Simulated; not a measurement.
# Cs3FeF6: candidate structures, part 2 of 3

Aim: relax 2 candidate structures of Cs3FeF6 by the same steps and rank them by energy.

DFT PBE, scalar-relativistic, plane waves, PAW. The steps go on from the part before.

### 4 A run with other settings

Contents of input.yaml:

```yaml
crystal:
  lattice:
    - [0.0, 4.8153639803, 4.8153639803]
    - [4.8153639803, 0.0, 4.8153639803]
    - [4.8153639803, 4.8153639803, 0.0]
  atoms:
    - { symbol: Cs, position: [0.25, 0.25, 0.25] }
    - { symbol: Cs, position: [0.75, 0.75, 0.75] }
    - { symbol: Cs, position: [0.5, 0.5, 0.5] }
    - { symbol: Fe, position: [0.0, 0.0, 0.0], spin: 4.3 }
    - { symbol: F, position: [0.7951585232, 0.2048414768, 0.2048414768], spin: 0.12 }
    - { symbol: F, position: [0.2048414768, 0.7951585232, 0.7951585232], spin: 0.12 }
    - { symbol: F, position: [0.2048414768, 0.7951585232, 0.2048414768], spin: 0.12 }
    - { symbol: F, position: [0.7951585232, 0.2048414768, 0.7951585232], spin: 0.12 }
    - { symbol: F, position: [0.2048414768, 0.2048414768, 0.7951585232], spin: 0.12 }
    - { symbol: F, position: [0.7951585232, 0.7951585232, 0.2048414768], spin: 0.12 }
basis:
  ecutwfc: 30
kpoints:
  mp_grid: { grid: [6, 6, 6] }
hamiltonian:
  xc: pbe
scf:
  occupations: { method: gaussian, width: 0.02 }
  max_iter: 100
output:
  forces: true
  eigenvalues: true
  stress: true
magnetization:
  spin_polarized: true
```

The run is started by

```sh
$ dft run input.yaml --threads 1 --pin off --max-ram 2560MiB --backend cpu --events-out ev --progress --plain --runs-dir out
```

The program printed, shortened:

```text
Warning: basis.ecutwfc = 30 eV is below the records' recommended 420 eV, and the density's cutoff is lower with it unless basis.ecutrho_ratio is high enough to keep the records' density cutoff: compare with a run at a higher cutoff
Warning: where an SCF of this run starts from atoms to list the orders of its open shells, Fe (site 3, from 0) starts with 4.00 μB on its 3d shell, in the place of the 4.30 μB that the deck gives it: its open shells can hold no more by Hund's first rule. To start from spheres of the given [...]
Warning: RAYON_NUM_THREADS=1 ignored (pool sized by the plan → 1); use --threads N
[...]
Pseudopotentials: kind: paw
Pseudopotential: Cs, paw, valence charge 9, recommended cutoff 420 eV (normal), Cs.paw
Pseudopotential: Fe, paw, valence charge 16, recommended cutoff 420 eV (normal), Fe.paw
[...]
WARN: the starting moments were not kept: the SCF closed with an absolute magnetisation of 3.8e-5 μB, where they sum to 5.02 μB in size (7 sites). That is at most 0.1 of that sum. Measured as dr2_m measures the in/out step, that magnetisation stands 2.1e-11 eV from none, at or under the [...]
Free energy (F): -22648.738734 eV
[...]
E sigma→0 (E₀):  -22648.737932 eV
Entropy (-TS):   -0.001603 eV (-0.160 meV/atom)
Fermi energy:    21.167721 eV
[...]
--- Forces (eV/Å), atoms counted from 1 ---
  atom   1  Cs     0.00000000     0.00000000    -0.00000000
  atom   2  Cs    -0.00000000     0.00000000     0.00000000
  atom   3  Cs     0.00000000    -0.00000000    -0.00000000
  atom   4  Fe     0.00000000    -0.00000000     0.00000000
  atom   5  F    229.54123770     0.00000000     0.00000000
  atom   6  F   -229.54123770    -0.00000000    -0.00000000
  atom   7  F     -0.00000000   229.54123770     0.00000000
  atom   8  F      0.00000000  -229.54123770    -0.00000000
[...]
--- Stress (GPa, compression-positive) ---
     -796.022221      -0.000000      -0.000000
       -0.000000    -796.022221       0.000000
       -0.000000       0.000000    -796.022221
  P = ⅓ Tr σ = -796.0222 GPa (-7960.222 kbar)
--- Band table (eV; the first three rows and the last of 32) ---
[...]
```

It took 4.5 s on 1 thread of Arm Neoverse V1, shared host; peak memory 0.29 GiB.

### 5 Checking the result

The program finished normally, with warnings (cutoff below recommended, given moment on shells, seeded moment not kept). It gives a pressure of -796 GPa and a largest force of 229.5 eV/Å, far from the sound run.

In the input, basis.ecutwfc is 30. With so few plane waves the basis is incomplete by a wide margin. The potentials' recommended cutoff is 420 eV.

To undo it: set basis.ecutwfc to 420.

| run | ending | energy change | pressure (GPa) | gap (eV) | abs. moment (μB) | force (eV/Å) | cycles | time |
| --- | --- | --- | --- | --- | --- | --- | --- | --- |
| step 3 | converged | 0 | 0.0 | 1.60 | 5.05 | 0.00 | - | 4.9 min |
| altered | converged | +370.34 eV/atom | -796.0 | 0.00 | 0.00 | 229.54 | 17 | 4.5 s |

Changing the cutoff moves the energy by +370.34 eV/atom, and the pressure goes from 0.0 to -796.0 GPa, the gap on the mesh closes (it was 1.60 eV), the absolute moment goes from 5.05 to 0.00 μB and the largest force goes from 0.00 to 229.54 eV/Å. The lower cutoff gives the higher energy: the smaller basis describes the state less well. The log warns that the cutoff is under what these potentials recommend, so the shift is basis error.

### 6 Candidate B: structure listed in a database for this formula (I4/mmm, No. 139)

The structure is tetragonal, space group I4/mmm (No. 139). The conventional cell has a = 6.722 Å, b = 6.722 Å, c = 10.080 Å, α = 90.00°, β = 90.00°, γ = 90.00°. Cs (site symmetry -4m2) is surrounded by 4 F at 2.89 Å. Cs (site symmetry 4/mmm) is surrounded by 2 F at 2.99 Å. Fe (site symmetry 4/mmm) is surrounded by 6 F at 1.94 to 2.05 Å. F (site symmetry m2m) has 1 Fe at 1.94 Å as nearest neighbours. F (site symmetry 4mm) is surrounded by 1 Fe at 2.05 Å.

```
CELL_PARAMETERS angstrom
-3.36118 3.36118 5.04004
3.36118 -3.36118 5.04004
3.36118 3.36118 -5.04004
ATOMIC_POSITIONS crystal
Cs 0.75000 0.25000 0.50000
Cs 0.25000 0.75000 0.50000
Cs 0.50000 0.50000 0.00000
Fe 0.00000 0.00000 0.00000
F 0.00000 0.28845 0.28845
F 0.00000 0.71155 0.71155
F 0.28845 0.00000 0.28845
F 0.71155 0.00000 0.71155
F 0.20365 0.20365 0.00000
F 0.79635 0.79635 0.00000
```

### 7 Probe: one point at the start (candidate B)

Contents of input.yaml:

```yaml
crystal:
  lattice:
    - [-3.361184, 3.361184, 5.04004]
    - [3.361184, -3.361184, 5.04004]
    - [3.361184, 3.361184, -5.04004]
  atoms:
    - { symbol: Cs, position: [0.75, 0.25, 0.5] }
    - { symbol: Cs, position: [0.25, 0.75, 0.5] }
    - { symbol: Cs, position: [0.5, 0.5, 0.0] }
    - { symbol: Fe, position: [0.0, 0.0, 0.0], spin: 4.0 }
    - { symbol: F, position: [0.0, 0.288454, 0.288454] }
    - { symbol: F, position: [0.0, 0.711546, 0.711546] }
    - { symbol: F, position: [0.288454, 0.0, 0.288454] }
    - { symbol: F, position: [0.711546, 0.0, 0.711546] }
    - { symbol: F, position: [0.203648, 0.203648, 0.0] }
    - { symbol: F, position: [0.796352, 0.796352, 0.0] }
basis:
  ecutwfc: 420
kpoints:
  mp_grid: { grid: [4, 4, 4] }
hamiltonian:
  xc: pbe
scf:
  occupations: { method: gaussian, width: 0.1 }
  lower_state_search: "off"
output:
  forces: true
  stress: true
  eigenvalues: true
  populations: true
magnetization:
  spin_polarized: true
```

The run is started by

```sh
$ dft run input.yaml --threads 1 --pin off --max-ram 2560MiB --backend cpu --events-out ev --progress --plain --runs-dir out
```

The program printed:

```text
Warning: RAYON_NUM_THREADS=1 ignored (pool sized by the plan → 1); use --threads N
[... 10 set-up lines as earlier in the session ...]
Crystal: 10 atoms, lattice volume = 227.761 Å³
Basis set: ecut = 420 eV, 4465 PW (Γ), exchange–correlation on 96×96×96 points (8 copies of the dense FFT grid, shifted against one another)
Bands: 55, of which v1, the nominal top of the filled ones, is band 43 counted from 1 (42 counted from 0)
Symmetry: 16 space group operations
Space group: I4/mmm (ITA 139), of the structure as read, at distance tolerance 6.1e-5 Å
Magnetic group: BNS 139.531 (UNI 1191), of the structure as read, at distance tolerance 6.1e-5 Å
k-points: 13 of 64
[... 7 set-up lines as earlier in the session ...]
Initial density: superposition of atomic densities (chi_scale 0.1, normalization cell, long waves kept (reshape's long-wave potential 0.04 eV rms))
Starting moments: Σ|m| = 4 μB on 1 of 10 sites
[... 2 set-up lines as earlier in the session ...]
SCF iter   1: F=—  HF=-26370.530031 eV  |F-HF|=—  |Δ(HF+E_count)|=         —  Δρ=2.16e-1 (↑1.06e-1 ↓2.16e-1)  dr2=1.90e2  dr2_m=1.33e1  M=0.716 μB ∫|m|=0.928 μB  β_m=0.30  ethr=3.10e-3  ⟨swp⟩=9.3  Hψ=6591  notcnv=0
preconditioner: auto → Kerker (q_TF=auto, 2.315 Å⁻¹)  [metal: Δε(μ)=0.038 eV  Ē_g=10.617 eV  σ=0.100 eV  W_gap=0.21  n_scr=58 (ndim 8)  ℏωp=20.7 eV  f_vac=0.010  D(μ)=9.94/eV (n_scr^D=80)]
spin=Collinear: Kerker preconditioning applied to the charge; magnetization (m = ρ↑ − ρ↓) channel mixes plain (no charge-response kernel on spin).
SCF iter   2: F=—  HF=-26360.875900 eV  |F-HF|=—  |Δ(HF+E_count)|=    9.65e0  Δρ=1.25e-1 (↑1.25e-1 ↓7.08e-2)  dr2=1.01e2  dr2_m=1.96e0  M=2.995 μB ∫|m|=3.188 μB  β_m=0.30  ethr=3.10e-3  ⟨swp⟩=4.3  Hψ=4557  notcnv=0  defer=139
SCF iter   3: F=—  HF=-26353.277728 eV  |F-HF|=—  |Δ(HF+E_count)|=    7.60e0  Δρ=4.17e-2 (↑2.49e-2 ↓4.17e-2)  dr2=6.20e0  dr2_m=1.69e0  M=5.000 μB ∫|m|=5.003 μB  β_m=0.30  ethr=3.10e-3  ⟨swp⟩=3.9  Hψ=3336  notcnv=0  defer=88
Mixer restart at iter 3: flushing history
spin-set hold released at iteration 3 (the charge has settled, or the pull on large starting moments outlasts its swing): the magnetisation degrees of freedom join the quasi-Newton model from the next iteration; the mixer history was flushed
SCF iter   4: F=—  HF=-26352.845096 eV  |F-HF|=—  |Δ(HF+E_count)|=   4.33e-1  Δρ=2.59e-2 (↑2.07e-2 ↓2.59e-2)  dr2=3.67e0  dr2_m=8.60e-1  M=5.000 μB ∫|m|=5.006 μB  β_m=0.59  ethr=3.10e-3  ⟨swp⟩=2.4  Hψ=2101  notcnv=0  defer=116
SCF iter   5: F=—  HF=-26352.190603 eV  |F-HF|=—  |Δ(HF+E_count)|=   6.54e-1  Δρ=1.16e-2 (↑7.58e-3 ↓1.16e-2)  dr2=1.61e0  dr2_m=2.63e-2  M=5.000 μB ∫|m|=5.033 μB  β_m=0.58  ethr=3.10e-3  ⟨swp⟩=3.0  Hψ=2486  notcnv=0  defer=116
SCF iter   6: F=—  HF=-26351.770206 eV  |F-HF|=—  |Δ(HF+E_count)|=   4.20e-1  Δρ=5.84e-3 (↑4.47e-3 ↓5.84e-3)  dr2=3.36e-1  dr2_m=3.22e-2  M=5.000 μB ∫|m|=5.044 μB  β_m=0.79  ethr=1.89e-3  ⟨swp⟩=2.6  Hψ=2252  notcnv=0  defer=158
SCF iter   7: F=—  HF=-26351.729013 eV  |F-HF|=—  |Δ(HF+E_count)|=   4.12e-2  Δρ=4.32e-3 (↑4.32e-3 ↓4.23e-3)  dr2=1.31e-1  dr2_m=8.40e-4  M=5.000 μB ∫|m|=5.047 μB  β_m=0.70  ethr=3.95e-4  ⟨swp⟩=2.7  Hψ=2403  notcnv=0  defer=158
SCF iter   8: F=—  HF=-26351.695094 eV  |F-HF|=—  |Δ(HF+E_count)|=   3.39e-2  Δρ=1.13e-3 (↑1.13e-3 ↓9.42e-4)  dr2=1.31e-2  dr2_m=5.08e-4  M=5.000 μB ∫|m|=5.050 μB  β_m=0.80  ethr=1.54e-4  ⟨swp⟩=2.0  Hψ=2578  notcnv=0  defer=159
SCF iter   9: F=—  HF=-26351.696279 eV  |F-HF|=—  |Δ(HF+E_count)|=   1.19e-3  Δρ=6.78e-4 (↑6.78e-4 ↓6.78e-4)  dr2=5.51e-3  dr2_m=9.94e-5  M=5.000 μB ∫|m|=5.050 μB  β_m=0.85  ethr=1.54e-5  ⟨swp⟩=2.0  Hψ=1804  notcnv=0  defer=159
SCF iter  10: F=—  HF=-26351.696587 eV  |F-HF|=—  |Δ(HF+E_count)|=   3.08e-4  Δρ=4.42e-4 (↑3.30e-4 ↓4.42e-4)  dr2=1.92e-3  dr2_m=1.53e-5  M=5.000 μB ∫|m|=5.049 μB  β_m=0.92  ethr=6.49e-6  ⟨swp⟩=2.0  Hψ=1993  notcnv=0  defer=159
SCF iter  11: F=—  HF=-26351.696673 eV  |F-HF|=—  |Δ(HF+E_count)|=   8.54e-5  Δρ=1.39e-4 (↑1.07e-4 ↓1.39e-4)  dr2=2.89e-4  dr2_m=5.51e-6  M=5.000 μB ∫|m|=5.049 μB  β_m=0.96  ethr=2.26e-6  ⟨swp⟩=2.0  Hψ=2062  notcnv=0  defer=159
SCF iter  12: F=—  HF=-26351.696681 eV  |F-HF|=—  |Δ(HF+E_count)|=   8.28e-6  Δρ=1.09e-4 (↑7.09e-5 ↓1.09e-4)  dr2=9.96e-5  dr2_m=2.62e-6  M=5.000 μB ∫|m|=5.049 μB  β_m=0.98  ethr=3.40e-7  ⟨swp⟩=2.0  Hψ=2027  notcnv=0  defer=159
SCF iter  13: F=—  HF=-26351.696650 eV  |F-HF|=—  |Δ(HF+E_count)|=   3.15e-5  Δρ=1.34e-4 (↑6.41e-5 ↓1.34e-4)  dr2=8.24e-5  dr2_m=3.32e-6  M=5.000 μB ∫|m|=5.049 μB  β_m=0.84  ethr=1.17e-7  ⟨swp⟩=2.0  Hψ=2251  notcnv=0  defer=159
SCF iter  14: F=—  HF=-26351.696635 eV  |F-HF|=—  |Δ(HF+E_count)|=   1.45e-5  Δρ=3.92e-5 (↑2.26e-5 ↓3.92e-5)  dr2=1.25e-5  dr2_m=2.18e-7  M=5.000 μB ∫|m|=5.049 μB  β_m=0.92  ethr=9.69e-8  ⟨swp⟩=1.5  Hψ=1560  notcnv=0  defer=159
SCF iter  15: F=—  HF=-26351.696634 eV  |F-HF|=—  |Δ(HF+E_count)|=   1.30e-6  Δρ=6.10e-6 (↑5.90e-6 ↓6.10e-6)  dr2=7.72e-7  dr2_m=1.16e-9  M=5.000 μB ∫|m|=5.049 μB  β_m=0.96  ethr=1.48e-8  ⟨swp⟩=2.0  Hψ=1860  notcnv=0  defer=159
SCF iter  16: F=—  HF=-26351.696634 eV  |F-HF|=—  |Δ(HF+E_count)|=   1.09e-7  Δρ=2.27e-6 (↑2.27e-6 ↓2.24e-6)  dr2=1.67e-7  dr2_m=2.11e-10  M=5.000 μB ∫|m|=5.049 μB  β_m=0.98  ethr=9.08e-10  ⟨swp⟩=2.3  Hψ=1960  notcnv=0  defer=159
SCF iter  17: F=-26351.696634 eV  HF=-26351.696634 eV  |F-HF|=1.88e-8  |Δ(HF+E_count)|=   2.24e-8  Δρ=1.30e-6 (↑1.17e-6 ↓1.30e-6)  dr2=4.34e-8  dr2_m=9.32e-11  M=5.000 μB ∫|m|=5.049 μB  ethr=1.18e-10  ⟨swp⟩=11.9  Hψ=6509  notcnv=0
SCF 1 converged in 17 iterations: F = -26351.696634 eV  dr2 = 4.34e-8
SCF converged after 17 iterations
Magnetization: 5.0000 μB (45.0000 up, 40.0000 down)
Absolute magnetization: 5.0490 μB (∫|ρ↑−ρ↓|, with the PAW one-centre terms)
Spin contamination: 0.0032 ħ² per cell (⟨S²⟩ above its minimum at these occupations)
Per-site moments (μB) at R_I (Å): [(0.0033219485905927712, 1.1936042964489901), (0.0033219485905927365, 1.1936042964489901), (0.0034296118414678823, 1.2322413956160003), (3.8986272860410893, 0.7998762498672001), (0.1204343027828075, 0.7998762498672001), (0.12043430278280753, 0.7998762498672001), (0.12043430278280741, 0.7998762498672001), (0.12043430278280769, 0.7998762498672001), (0.09661092233662648, 0.8467751043839999), (0.09661092233662658, 0.8467751043839999)]
Free energy (F): -26351.696634 eV
Harris-Foulkes:  -26351.696634 eV  (|F-HF|=1.88e-8)
Internal energy: -26351.696634 eV  (E = F + TS)
E sigma→0 (E₀):  -26351.696634 eV
Fermi energy:    4.742562 eV
--- Per-component energies (eV) ---
  E_band       = -791.181892
  E_kinetic    = 1998.663561
  E_local      = -9952.726865  (includes V_loc(G=0)·N_el)
  E_nonlocal   = 757.239440
  E_hartree    = 4151.292659
  E_xc         = -1118.700218
  E_vxc        = -1143.157389  (∫ρ·V_xc dr)
  E_paw        = -17768.549532  (= ΣΔE_a)
  E_vpaw       = -753.789948  (= ΣTr[D̂ρ^β])
  E_aug_tail   = 0.013516  (compensation charges beyond the density's cutoff)
  E_ewald      = -4418.929194
  E_smearing   = -0.000000  (= −TS)
  E_closure    = -0.000000  (closes the sum)
  Σ components = -26351.696634   (vs F -26351.696634, Δ=0.00e0)
--- Forces (eV/Å), atoms counted from 1 ---
  atom   1  Cs     0.00000000    -0.00000000     0.00000000
  atom   2  Cs     0.00000000     0.00000000     0.00000000
  atom   3  Cs     0.00000000     0.00000000     0.00000000
  atom   4  Fe    -0.00000000     0.00000000     0.00000000
  atom   5  F      0.03232763     0.00000000     0.00000000
  atom   6  F     -0.03232763     0.00000000     0.00000000
  atom   7  F     -0.00000000     0.03232763     0.00000000
  atom   8  F      0.00000000    -0.03232763    -0.00000000
  atom   9  F      0.00000000    -0.00000000     0.07662673
  atom  10  F      0.00000000    -0.00000000    -0.07662673
  max |Σ_I F_I| component: 4.16e-17 eV/Å
--- Stress (GPa, compression-positive) ---
        0.282856      -0.000000      -0.000000
       -0.000000       0.282856       0.000000
       -0.000000      -0.000000       0.243054
  P = ⅓ Tr σ = 0.2696 GPa (2.696 kbar)
--- Band table (eV; the first three rows and the last of 26) ---
  k-point 0 ↑: bands = ["-86.4849", "-52.4987", "-52.4282", "-52.4282", "-17.9924", "-17.5900", "-17.5292", "-17.5292", "-17.3693", "-17.3448", "-16.8243", "-15.9065", "-15.8465", "-3.8339", "-3.7733", "-3.7733", "-3.1552", "-3.1552", "-2.9596", "-2.8814", "-2.6950", "-2.6950", "-1.4871", "-1.1541", "-0.9302", "-0.7982", "-0.4800", "-0.4800", "0.3602", "0.3602", "0.5204", "1.1437", "1.3712", "1.3712", "1.5599", "1.5599", "1.6885", "1.6885", "1.7052", "1.8379", "1.9789", "1.9789", "1.9823", "3.2058", "3.7590", "7.7141", "9.0637", "10.0185", "10.0185", "10.4377", "10.5597", "10.6561", "10.8071", "10.8071", "12.3068"]
  k-point 1 ↑: bands = ["-86.4849", "-52.4987", "-52.4282", "-52.4282", "-17.9366", "-17.6137", "-17.5919", "-17.5057", "-17.3684", "-17.3457", "-16.8229", "-15.9136", "-15.8413", "-3.8430", "-3.7902", "-3.7477", "-3.0487", "-2.9810", "-2.9199", "-2.8328", "-2.8307", "-2.6972", "-1.3321", "-1.2094", "-0.8762", "-0.7867", "-0.5750", "-0.4643", "0.1618", "0.2682", "0.4083", "1.2307", "1.2592", "1.3646", "1.4510", "1.4794", "1.5073", "1.6534", "1.7686", "1.7826", "1.8959", "1.9701", "2.0890", "3.3047", "3.9447", "8.5229", "9.4348", "9.4807", "9.9081", "10.0913", "10.2673", "11.1495", "11.1574", "11.3088", "12.1259"]
  k-point 2 ↑: bands = ["-86.4849", "-52.4987", "-52.4282", "-52.4282", "-17.8488", "-17.6848", "-17.6298", "-17.4897", "-17.3682", "-17.3467", "-16.8227", "-15.9208", "-15.8360", "-3.8436", "-3.8005", "-3.6995", "-2.9925", "-2.9786", "-2.9120", "-2.7843", "-2.7182", "-2.6802", "-1.2736", "-1.1895", "-0.8264", "-0.7074", "-0.6890", "-0.4465", "-0.1664", "0.1804", "0.2857", "1.2699", "1.3469", "1.4012", "1.4015", "1.4053", "1.4827", "1.6160", "1.6560", "1.7070", "1.7813", "1.8895", "2.2009", "3.3865", "4.1141", "8.9183", "9.4029", "9.6913", "9.9272", "9.9768", "10.1990", "11.2932", "11.5531", "11.7128", "11.9888"]
  k-point 12 ↓: bands = ["-81.4478", "-47.5872", "-47.5147", "-47.5147", "-17.7014", "-17.4180", "-17.2975", "-17.2975", "-17.2218", "-17.1813", "-16.7868", "-15.9109", "-15.8086", "-3.8494", "-3.8494", "-3.7100", "-2.8964", "-2.8834", "-2.8636", "-2.8636", "-2.8506", "-2.8506", "-0.4840", "-0.3246", "0.2764", "0.3401", "0.4148", "0.6386", "0.6386", "0.6704", "0.6704", "1.5076", "1.5076", "1.5588", "1.8137", "1.8137", "1.8363", "1.8363", "1.9516", "2.0139", "5.4155", "5.4155", "5.5523", "6.4398", "6.7926", "9.1797", "9.3105", "9.5361", "9.6385", "9.6385", "10.1497", "10.2443", "10.9171", "11.8972", "11.8972"]
--- Löwdin populations: 10 sites ---
  site symbol       q [e]    m [muB]
     0     Cs      8.1144     0.0032
     1     Cs      8.1144     0.0032
     2     Cs      8.1056     0.0040
     3     Fe     14.2784     4.0839
     4      F      7.6555     0.1576
     5      F      7.6555     0.1576
     6      F      7.6555     0.1576
     7      F      7.6555     0.1576
     8      F      7.6902     0.1215
     9      F      7.6902     0.1215
  spilling = 0.004529 (of n_electrons = 85.000000)
```

Run time: 40 s. Hardware: 1 thread of Arm Neoverse V1, shared host; peak memory 0.66 GiB.

Per atom:

| atom | moment in the atom's sphere (μB) | Löwdin electrons |
| --- | --- | --- |
| Cs1 | 0.00 | 8.11 |
| Cs2 | 0.00 | 8.11 |
| Cs3 | 0.00 | 8.11 |
| Fe4 | 3.90 | 14.28 |
| F5 | 0.12 | 7.66 |
| F6 | 0.12 | 7.66 |
| F7 | 0.12 | 7.66 |
| F8 | 0.12 | 7.66 |
| F9 | 0.10 | 7.69 |
| F10 | 0.10 | 7.69 |

The Löwdin counts miss 0.38 of the 85 electrons, which the atomic orbitals do not span, so they are no charges.

Read-out: pressure 0.3 GPa, largest force 0.08 eV/Å, gap on this mesh 1.26 eV. The gap decides the next run's mesh: 6×6×6 points and a smearing of 0.02 eV.

(Part 2 of 3 ends here.)
